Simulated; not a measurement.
**LiPb: biaxial against axial strain**

This session takes LiPb and sets out to strain the cell in the xy plane and along z independently.

Program: an electronic-structure code. Level of theory: DFT PBEsol, scalar-relativistic, plane waves, PAW. These are calculated values, not measurements.

### 1 The structure to begin with

The structure is trigonal, space group R-3m (No. 166). The conventional cell has a = 4.987 Å, b = 4.987 Å, c = 6.188 Å, α = 90.00°, β = 90.00°, γ = 120.00°. Around Li (site symmetry -3m) lie 8 Pb at 3.06 to 3.09 Å. Pb (site symmetry -3m) has 8 Li at 3.06 to 3.09 Å in its first shell of neighbours.

As a file:

```cif
data_structure
_symmetry_space_group_name_H-M 'P 1'
_symmetry_Int_Tables_number 1
_cell_length_a 3.5418
_cell_length_b 3.5418
_cell_length_c 3.5418
_cell_angle_alpha 89.500
_cell_angle_beta 89.500
_cell_angle_gamma 89.500
_cell_volume 44.43
loop_
_atom_site_label
_atom_site_type_symbol
_atom_site_fract_x
_atom_site_fract_y
_atom_site_fract_z
_atom_site_occupancy
Li1 Li 0.50000 0.50000 0.50000 1
Pb1 Pb 0.00000 0.00000 0.00000 1
```

The cell is taken as given, not relaxed at this level.

### 2 Zero of energy

The reference gives a free energy of -11958.5202 eV, pressure -0.76 GPa, largest force 0.000 eV/Å and gap on the mesh none (metal). It was computed beforehand with the settings of the runs below.

### 3 Setting up biaxial against axial strain

The cell is strained by p along both x and y and by q along z, with fractional coordinates fixed.

### 4 Point p = -0.050, q = -0.050

Contents of input.yaml:

```yaml
crystal:
  lattice:
    - [2.3688252697, 1.3676419071, 1.9595365]
    - [-2.3688252697, 1.3676419071, 1.9595365]
    - [0.0, -2.7352838143, 1.9595365]
  atoms:
    - { symbol: Li, position: [0.5, 0.5, 0.5] }
    - { symbol: Pb, position: [0.0, 0.0, 0.0] }
basis:
  ecutwfc: 420
kpoints:
  mp_grid: { grid: [12, 12, 12] }
hamiltonian:
  xc: pbesol
scf:
  occupations: { method: gaussian, width: 0.15 }
output:
  forces: true
  stress: true
  eigenvalues: true
```

Command:

```bash
$ dft run input.yaml --threads 1 --pin off --max-ram 2560MiB --backend cpu --events-out ev --progress --plain --runs-dir out
```

Log, cut to the lines that bear on the results:

```text
Warning: RAYON_NUM_THREADS=1 ignored (pool sized by the plan → 1); use --threads N
[...]
Pseudopotentials: kind: paw
Pseudopotential: Li, paw, valence charge 3, recommended cutoff 420 eV (normal), Li.paw
Pseudopotential: Pb, paw, valence charge 14, recommended cutoff 420 eV (normal), Pb.paw
Functional definition: PBEsol
[...]
Crystal: 2 atoms, lattice volume = 38.090 Å³
Basis set: ecut = 420 eV, 739 PW (Γ), exchange–correlation on 48×48×48 points (8 copies of the dense FFT grid, shifted against one another)
Bands: 13, of which v1, the nominal top of the filled ones, is band 9 counted from 1 (8 counted from 0)
Symmetry: 12 space group operations
Space group: R-3m (ITA 166), of the structure as read, at distance tolerance 3.4e-5 Å
[...]
SCF converged after 7 iterations
Free energy (F): -11958.428331 eV
[...]
E sigma→0 (E₀):  -11958.423681 eV
Entropy (-TS):   -0.009300 eV (-4.650 meV/atom)
Fermi energy:    10.083338 eV
[...]
--- Forces (eV/Å), atoms counted from 1 ---
  atom   1  Li    -0.00000000     0.00000000     0.00000000
  atom   2  Pb     0.00000000     0.00000000     0.00000000
[...]
--- Stress (GPa, compression-positive) ---
        6.574836       0.000000      -0.000000
       -0.000000       6.574836       0.000000
        0.000000       0.000000       5.803923
  P = ⅓ Tr σ = 6.3179 GPa (63.179 kbar)
--- Band table (eV; the first three rows and the last of 189) ---
  k-point 0: bands = ["-35.9703", "-7.0461", "-7.0461", "-6.6508", "-6.6508", "-6.6470", "-1.3383", "12.4115", "12.4115", "12.5091", "16.9071", "16.9071", "16.9276"]
[...]
```

Wall time 8.9 s (1 thread of Arm Neoverse N1, shared host); peak memory 0.36 GiB.

### 5 Point p = -0.050, q = 0.000

input.yaml, as its differences from that of step 4:

```diff
@@ -2,5 +2,5 @@
   lattice:
-    - [2.3688252697, 1.3676419071, 1.9595365]
-    - [-2.3688252697, 1.3676419071, 1.9595365]
-    - [0.0, -2.7352838143, 1.9595365]
+    - [2.3688252697, 1.3676419071, 2.06267]
+    - [-2.3688252697, 1.3676419071, 2.06267]
+    - [0.0, -2.7352838143, 2.06267]
   atoms:
```

Command:

```bash
$ dft run input.yaml --threads 1 --pin off --max-ram 2560MiB --backend cpu --events-out ev --progress --plain --runs-dir out
```

Log, cut to the lines that bear on the results:

```text
[...]
SCF converged after 7 iterations
Free energy (F): -11958.475182 eV
[...]
E sigma→0 (E₀):  -11958.470257 eV
Entropy (-TS):   -0.009850 eV (-4.925 meV/atom)
Fermi energy:    9.369411 eV
[...]
--- Forces (eV/Å), atoms counted from 1 ---
  atom   1  Li     0.00000000     0.00000000    -0.00000000
  atom   2  Pb     0.00000000    -0.00000000     0.00000000
[...]
--- Stress (GPa, compression-positive) ---
        4.343554       0.000000       0.000000
        0.000000       4.343554       0.000000
        0.000000       0.000000       1.951405
  P = ⅓ Tr σ = 3.5462 GPa (35.462 kbar)
--- Band table (eV; the first three rows and the last of 189) ---
  k-point 0: bands = ["-36.6459", "-7.6394", "-7.6394", "-7.3102", "-7.3102", "-7.2961", "-1.7117", "11.5766", "11.5766", "12.0378", "15.7360", "16.0881", "16.0881"]
[...]
```

Wall time 9.2 s (1 thread of Arm Neoverse N1, shared host); peak memory 0.36 GiB.

### 6 Point p = -0.050, q = 0.050

input.yaml, as its differences from that of step 5:

```diff
@@ -2,5 +2,5 @@
   lattice:
-    - [2.3688252697, 1.3676419071, 2.06267]
-    - [-2.3688252697, 1.3676419071, 2.06267]
-    - [0.0, -2.7352838143, 2.06267]
+    - [2.3688252697, 1.3676419071, 2.1658035]
+    - [-2.3688252697, 1.3676419071, 2.1658035]
+    - [0.0, -2.7352838143, 2.1658035]
   atoms:
```

Command:

```bash
$ dft run input.yaml --threads 1 --pin off --max-ram 2560MiB --backend cpu --events-out ev --progress --plain --runs-dir out
```

Log, cut to the lines that bear on the results:

```text
[...]
SCF converged after 7 iterations
Free energy (F): -11958.481490 eV
[...]
E sigma→0 (E₀):  -11958.476340 eV
Entropy (-TS):   -0.010300 eV (-5.150 meV/atom)
Fermi energy:    8.704022 eV
[...]
--- Forces (eV/Å), atoms counted from 1 ---
  atom   1  Li     0.00000000     0.00000000     0.00000000
  atom   2  Pb    -0.00000000     0.00000000     0.00000000
[...]
--- Stress (GPa, compression-positive) ---
        2.493760      -0.000000       0.000000
       -0.000000       2.493760       0.000000
        0.000000       0.000000      -0.791186
  P = ⅓ Tr σ = 1.3988 GPa (13.988 kbar)
--- Band table (eV; the first three rows and the last of 189) ---
  k-point 0: bands = ["-37.2597", "-8.1939", "-8.1939", "-7.9217", "-7.9217", "-7.9052", "-2.0527", "10.8390", "10.8390", "11.6115", "14.6789", "15.3712", "15.3712"]
[...]
```

It took 9.2 s on 1 thread of Arm Neoverse N1, shared host; peak memory 0.36 GiB.

### 7 Point p = 0.000, q = -0.050

input.yaml, as its differences from that of step 6:

```diff
@@ -2,5 +2,5 @@
   lattice:
-    - [2.3688252697, 1.3676419071, 2.1658035]
-    - [-2.3688252697, 1.3676419071, 2.1658035]
-    - [0.0, -2.7352838143, 2.1658035]
+    - [2.4935002839, 1.4396230601, 1.9595365]
+    - [-2.4935002839, 1.4396230601, 1.9595365]
+    - [0.0, -2.8792461203, 1.9595365]
   atoms:
```

Command:

```bash
$ dft run input.yaml --threads 1 --pin off --max-ram 2560MiB --backend cpu --events-out ev --progress --plain --runs-dir out
```

Log, cut to the lines that bear on the results:

```text
[...]
SCF converged after 7 iterations
Free energy (F): -11958.513149 eV
[...]
E sigma→0 (E₀):  -11958.508131 eV
Entropy (-TS):   -0.010035 eV (-5.017 meV/atom)
Fermi energy:    8.725947 eV
[...]
--- Forces (eV/Å), atoms counted from 1 ---
  atom   1  Li     0.00000000     0.00000000    -0.00000000
  atom   2  Pb    -0.00000000    -0.00000000     0.00000000
[...]
--- Stress (GPa, compression-positive) ---
        0.600146       0.000000       0.000000
        0.000000       0.600146      -0.000000
        0.000000      -0.000000       2.285030
  P = ⅓ Tr σ = 1.1618 GPa (11.618 kbar)
--- Band table (eV; the first three rows and the last of 189) ---
  k-point 0: bands = ["-37.3075", "-8.2057", "-8.2057", "-7.9249", "-7.9159", "-7.9159", "-2.0704", "10.8287", "11.1142", "11.1142", "14.5796", "15.2743", "15.2743"]
[...]
```

Wall time 9.4 s (1 thread of Arm Neoverse N1, shared host); peak memory 0.37 GiB.

### 8 At p = 0.000, q = 0.050

input.yaml, as its differences from that of step 7:

```diff
@@ -2,5 +2,5 @@
   lattice:
-    - [2.4935002839, 1.4396230601, 1.9595365]
-    - [-2.4935002839, 1.4396230601, 1.9595365]
-    - [0.0, -2.8792461203, 1.9595365]
+    - [2.4935002839, 1.4396230601, 2.1658035]
+    - [-2.4935002839, 1.4396230601, 2.1658035]
+    - [0.0, -2.8792461203, 2.1658035]
   atoms:
```

Command:

```bash
$ dft run input.yaml --threads 1 --pin off --max-ram 2560MiB --backend cpu --events-out ev --progress --plain --runs-dir out
```

Log, cut to the lines that bear on the results:

```text
[...]
SCF converged after 7 iterations
Free energy (F): -11958.489238 eV
[...]
E sigma→0 (E₀):  -11958.484037 eV
Entropy (-TS):   -0.010401 eV (-5.201 meV/atom)
Fermi energy:    7.516109 eV
[...]
--- Forces (eV/Å), atoms counted from 1 ---
  atom   1  Li     0.00000000     0.00000000     0.00000000
  atom   2  Pb     0.00000000     0.00000000    -0.00000000
[...]
--- Stress (GPa, compression-positive) ---
       -1.604297       0.000000      -0.000000
        0.000000      -1.604297       0.000000
       -0.000000       0.000000      -3.235784
  P = ⅓ Tr σ = -2.1481 GPa (-21.481 kbar)
--- Band table (eV; the first three rows and the last of 189) ---
  k-point 0: bands = ["-38.5248", "-9.2650", "-9.2650", "-9.0622", "-9.0622", "-9.0550", "-2.7270", "9.6049", "9.6049", "10.0250", "12.5229", "13.8387", "13.8387"]
[...]
```

Wall time 13 s (1 thread of Arm Neoverse N1, shared host); peak memory 0.38 GiB.

### 9 p = 0.050, q = -0.050

input.yaml, as its differences from that of step 8:

```diff
@@ -2,5 +2,5 @@
   lattice:
-    - [2.4935002839, 1.4396230601, 2.1658035]
-    - [-2.4935002839, 1.4396230601, 2.1658035]
-    - [0.0, -2.8792461203, 2.1658035]
+    - [2.6181752981, 1.5116042131, 1.9595365]
+    - [-2.6181752981, 1.5116042131, 1.9595365]
+    - [0.0, -3.0232084263, 1.9595365]
   atoms:
@@ -20 +20,5 @@
   eigenvalues: true
+  write_density: true
+  write_potential: true
+  elf: true
+  volumetric_format: npy
```

Command:

```bash
$ dft run input.yaml --threads 1 --pin off --max-ram 2560MiB --backend cpu --events-out ev --progress --plain --runs-dir out
```

Log, cut to the lines that bear on the results:

```text
[...]
SCF converged after 7 iterations
Free energy (F): -11958.476111 eV
[...]
E sigma→0 (E₀):  -11958.470832 eV
Entropy (-TS):   -0.010559 eV (-5.279 meV/atom)
Fermi energy:    7.532823 eV
[...]
--- Forces (eV/Å), atoms counted from 1 ---
  atom   1  Li     0.00000000    -0.00000000     0.00000000
  atom   2  Pb    -0.00000000    -0.00000000    -0.00000000
[...]
--- Stress (GPa, compression-positive) ---
       -3.025624       0.000000       0.000000
        0.000000      -3.025624      -0.000000
       -0.000000      -0.000000       0.126564
  P = ⅓ Tr σ = -1.9749 GPa (-19.749 kbar)
--- Band table (eV; the first three rows and the last of 189) ---
  k-point 0: bands = ["-38.4854", "-9.2465", "-9.2465", "-9.0523", "-9.0371", "-9.0371", "-2.7123", "9.3632", "10.0023", "10.0023", "12.5841", "13.8937", "13.8937"]
[...]
```

Wall time 19 s (1 thread of Arm Neoverse N1, shared host); peak memory 0.38 GiB.

Axes a, b and c in the maps are those of this run's conventional cell (a, b, c = 5.236, 5.236, 5.879 Å).

Density in a lattice plane of the grid's cell (edges 5.24 and 5.88 Å, at 0.000 of the third edge), which holds Li and Pb.

Ten even steps from ' ' (0.05 e/Å³) to '@' (10.37 e/Å³):
```
##++--..                              ..--++
--::..                                  ..::
..                                          
                                            
                                            
                                            
                                            
                                            
==::                                      ::
%%++..                                  ..++
==::                                      ::
                                            
                                            
                                            
                                            
                                            
..                                          
--::..                                  ..::
##++--..                              ..--++
@@%%==::                              ::==%%
```
Columns run along the first of these edges and rows up along the second, over one cell in 22 and 20 even steps from the bottom left corner. Atoms in the plane (fractional): Li at (0.00, 0.50), Pb at (0.00, 0.00).

ELF in the same plane.

Values, 12 rows by 10 columns:
```
0.11 0.32 0.37 0.31 0.25 0.25 0.25 0.31 0.37 0.32
0.40 0.39 0.36 0.28 0.28 0.31 0.28 0.28 0.36 0.39
0.45 0.42 0.32 0.27 0.32 0.36 0.32 0.27 0.32 0.42
0.10 0.17 0.25 0.28 0.33 0.35 0.33 0.28 0.25 0.17
0.57 0.06 0.13 0.27 0.30 0.30 0.30 0.27 0.13 0.06
0.96 0.50 0.07 0.26 0.27 0.27 0.27 0.26 0.07 0.50
0.57 0.06 0.13 0.27 0.30 0.30 0.30 0.27 0.13 0.06
0.10 0.17 0.25 0.28 0.33 0.35 0.33 0.28 0.25 0.17
0.45 0.42 0.32 0.27 0.32 0.36 0.32 0.27 0.32 0.42
0.40 0.39 0.36 0.28 0.28 0.31 0.28 0.28 0.36 0.39
0.11 0.32 0.37 0.31 0.25 0.25 0.25 0.31 0.37 0.32
0.00 0.14 0.39 0.33 0.25 0.22 0.25 0.33 0.39 0.14
```
Columns run along the first of these edges and rows up along the second, over one cell in 10 and 12 even steps from the bottom left corner. Atoms in the plane (fractional): Li at (0.00, 0.50), Pb at (0.00, 0.00).

Both are smooth fields of the valence electrons: close to the nuclei they are not physical.

Maxima of ELF outside the ion cores: 0.45 on the Li–Pb line, 1.5 Å from Li.

### 10 At p = 0.050, q = 0.000

Contents of input.yaml:

```yaml
crystal:
  lattice:
    - [2.6181752981, 1.5116042131, 2.06267]
    - [-2.6181752981, 1.5116042131, 2.06267]
    - [0.0, -3.0232084263, 2.06267]
  atoms:
    - { symbol: Li, position: [0.5, 0.5, 0.5] }
    - { symbol: Pb, position: [0.0, 0.0, 0.0] }
basis:
  ecutwfc: 420
kpoints:
  mp_grid: { grid: [12, 12, 12] }
hamiltonian:
  xc: pbesol
scf:
  occupations: { method: gaussian, width: 0.15 }
output:
  forces: true
  stress: true
  eigenvalues: true
```

Command:

```bash
$ dft run input.yaml --threads 1 --pin off --max-ram 2560MiB --backend cpu --events-out ev --progress --plain --runs-dir out
```

Log, cut to the lines that bear on the results:

```text
[...]
SCF converged after 7 iterations
Free energy (F): -11958.455157 eV
[...]
E sigma→0 (E₀):  -11958.449750 eV
Entropy (-TS):   -0.010815 eV (-5.407 meV/atom)
Fermi energy:    6.992224 eV
[...]
--- Forces (eV/Å), atoms counted from 1 ---
  atom   1  Li     0.00000000    -0.00000000     0.00000000
  atom   2  Pb     0.00000000     0.00000000    -0.00000000
[...]
--- Stress (GPa, compression-positive) ---
       -3.666320       0.000000      -0.000000
        0.000000      -3.666320      -0.000000
       -0.000000      -0.000000      -2.641372
  P = ⅓ Tr σ = -3.3247 GPa (-33.247 kbar)
--- Band table (eV; the first three rows and the last of 189) ---
  k-point 0: bands = ["-39.0941", "-9.7505", "-9.7505", "-9.5776", "-9.5732", "-9.5732", "-3.0285", "8.9826", "9.2333", "9.2333", "11.5839", "13.1712", "13.1712"]
[...]
```

Run time: 13 s. Hardware: 1 thread of Arm Neoverse N1, shared host; peak memory 0.37 GiB.

### 11 At p = 0.050, q = 0.050

input.yaml, as its differences from that of step 10:

```diff
@@ -2,5 +2,5 @@
   lattice:
-    - [2.6181752981, 1.5116042131, 2.06267]
-    - [-2.6181752981, 1.5116042131, 2.06267]
-    - [0.0, -3.0232084263, 2.06267]
+    - [2.6181752981, 1.5116042131, 2.1658035]
+    - [-2.6181752981, 1.5116042131, 2.1658035]
+    - [0.0, -3.0232084263, 2.1658035]
   atoms:
@@ -20 +20,5 @@
   eigenvalues: true
+  write_density: true
+  write_potential: true
+  elf: true
+  volumetric_format: npy
```

Command:

```bash
$ dft run input.yaml --threads 1 --pin off --max-ram 2560MiB --backend cpu --events-out ev --progress --plain --runs-dir out
```

Log:

```text
[... 31 lines left out ...]
SCF 1 converged in 7 iterations: F = -11958.400046 eV  dr2 = 2.43e-8
SCF converged after 7 iterations
Free energy (F): -11958.400046 eV
Harris-Foulkes:  -11958.400046 eV  (|F-HF|=2.40e-8)
Internal energy: -11958.388867 eV  (E = F + TS)
E sigma→0 (E₀):  -11958.394456 eV
Entropy (-TS):   -0.011179 eV (-5.589 meV/atom)
Fermi energy:    6.485215 eV
--- Per-component energies (eV) ---
  E_band       = -168.976235
  E_kinetic    = 309.616887
  E_local      = -1347.373466  (includes V_loc(G=0)·N_el)
  E_nonlocal   = 318.234778
  E_hartree    = 522.126979
  E_xc         = -228.293043
  E_vxc        = -144.857552  (∫ρ·V_xc dr)
  E_paw        = -10276.246519  (= ΣΔE_a)
  E_vpaw       = -348.856804  (= ΣTr[D̂ρ^β])
  E_aug_tail   = 0.000067  (compensation charges beyond the density's cutoff)
  E_ewald      = -1256.516667
  E_core_change = 0.062117  (= ΣΔE_core)
  E_smearing   = -0.011179  (= −TS)
  E_closure    = 0.000000  (closes the sum)
  Σ components = -11958.400046   (vs F -11958.400046, Δ=0.00e0)
--- Forces (eV/Å), atoms counted from 1 ---
  atom   1  Li     0.00000000     0.00000000    -0.00000000
  atom   2  Pb     0.00000000     0.00000000    -0.00000000
  max |Σ_I F_I| component: 3.22e-30 eV/Å
--- Stress (GPa, compression-positive) ---
       -4.141489       0.000000      -0.000000
        0.000000      -4.141489       0.000000
        0.000000       0.000000      -4.441024
  P = ⅓ Tr σ = -4.2413 GPa (-42.413 kbar)
--- Band table (eV; the first three rows and the last of 189) ---
  k-point 0: bands = ["-39.6440", "-10.2210", "-10.2210", "-10.0722", "-10.0722", "-10.0712", "-3.3192", "8.5549", "8.5549", "8.6419", "10.6991", "12.5418", "12.5418"]
  k-point 1: bands = ["-39.6440", "-10.2205", "-10.2114", "-10.0753", "-10.0747", "-10.0715", "-3.2614", "7.8127", "8.6354", "8.6946", "10.9719", "12.6014", "13.1952"]
  k-point 2: bands = ["-39.6439", "-10.2190", "-10.1853", "-10.0841", "-10.0834", "-10.0708", "-3.0927", "6.4834", "8.8721", "8.9291", "11.1886", "12.7804", "14.7740"]
  k-point 188: bands = ["-39.6423", "-10.1738", "-10.1735", "-10.1735", "-9.9850", "-9.9850", "0.2946", "5.9856", "6.0737", "6.0737", "8.9382", "9.0290", "9.0290"]
```

Wall time 19 s (1 thread of Arm Neoverse N1, shared host); peak memory 0.38 GiB.

Axes a, b and c in the maps are those of this run's conventional cell (a, b, c = 5.236, 5.236, 6.497 Å).

Density in a lattice plane of the grid's cell (edges 5.24 and 6.50 Å, at 0.000 of the third edge), which holds Li and Pb.

Ten even steps from '0' (0.04 e/Å³) to '9' (10.37 e/Å³):
```
65210000000000000125
22100000000000000012
00000000000000000000
00000000000000000000
00000000000000000000
00000000000000000000
00000000000000000000
00000000000000000000
32000000000000000002
85100000000000000015
32000000000000000002
00000000000000000000
00000000000000000000
00000000000000000000
00000000000000000000
00000000000000000000
00000000000000000000
22100000000000000012
65210000000000000125
97410000000000000147
```
Columns run along the first of these edges and rows up along the second, over one cell in 20 and 20 even steps from the bottom left corner. Atoms in the plane (fractional): Li at (0.00, 0.50), Pb at (0.00, 0.00).

ELF in the same plane.

Ten even steps from ' ' (0.00) to '@' (1.00):
```
    ::--------::::::::::::::--------::  
::------------::::::::::::::------------
====--------::::::::::::::::::--------==
----------::::::----------::::::--------
--------::::::--------------::::::------
::::::::::::::--------------::::::::::::
      ..::::------------------::::..    
::..    ..::::--------------::::..    ..
@@%%::    ::::::::::::::::::::::    ::%%
@@@@++    ::::::::::::::::::::::    ++@@
@@%%::    ::::::::::::::::::::::    ::%%
::..    ..::::--------------::::..    ..
      ..::::------------------::::..    
::::::::::::::--------------::::::::::::
--------::::::--------------::::::------
----------::::::----------::::::--------
====--------::::::::::::::::::--------==
::------------::::::::::::::------------
    ::--------::::::::::::::--------::  
    ..----------::::::::::----------..  
```
Columns run along the first of these edges and rows up along the second, over one cell in 20 and 20 even steps from the bottom left corner. Atoms in the plane (fractional): Li at (0.00, 0.50), Pb at (0.00, 0.00).

Both are smooth fields of the valence electrons: close to the nuclei they are not physical.

(Part 1 of 4 ends here.)
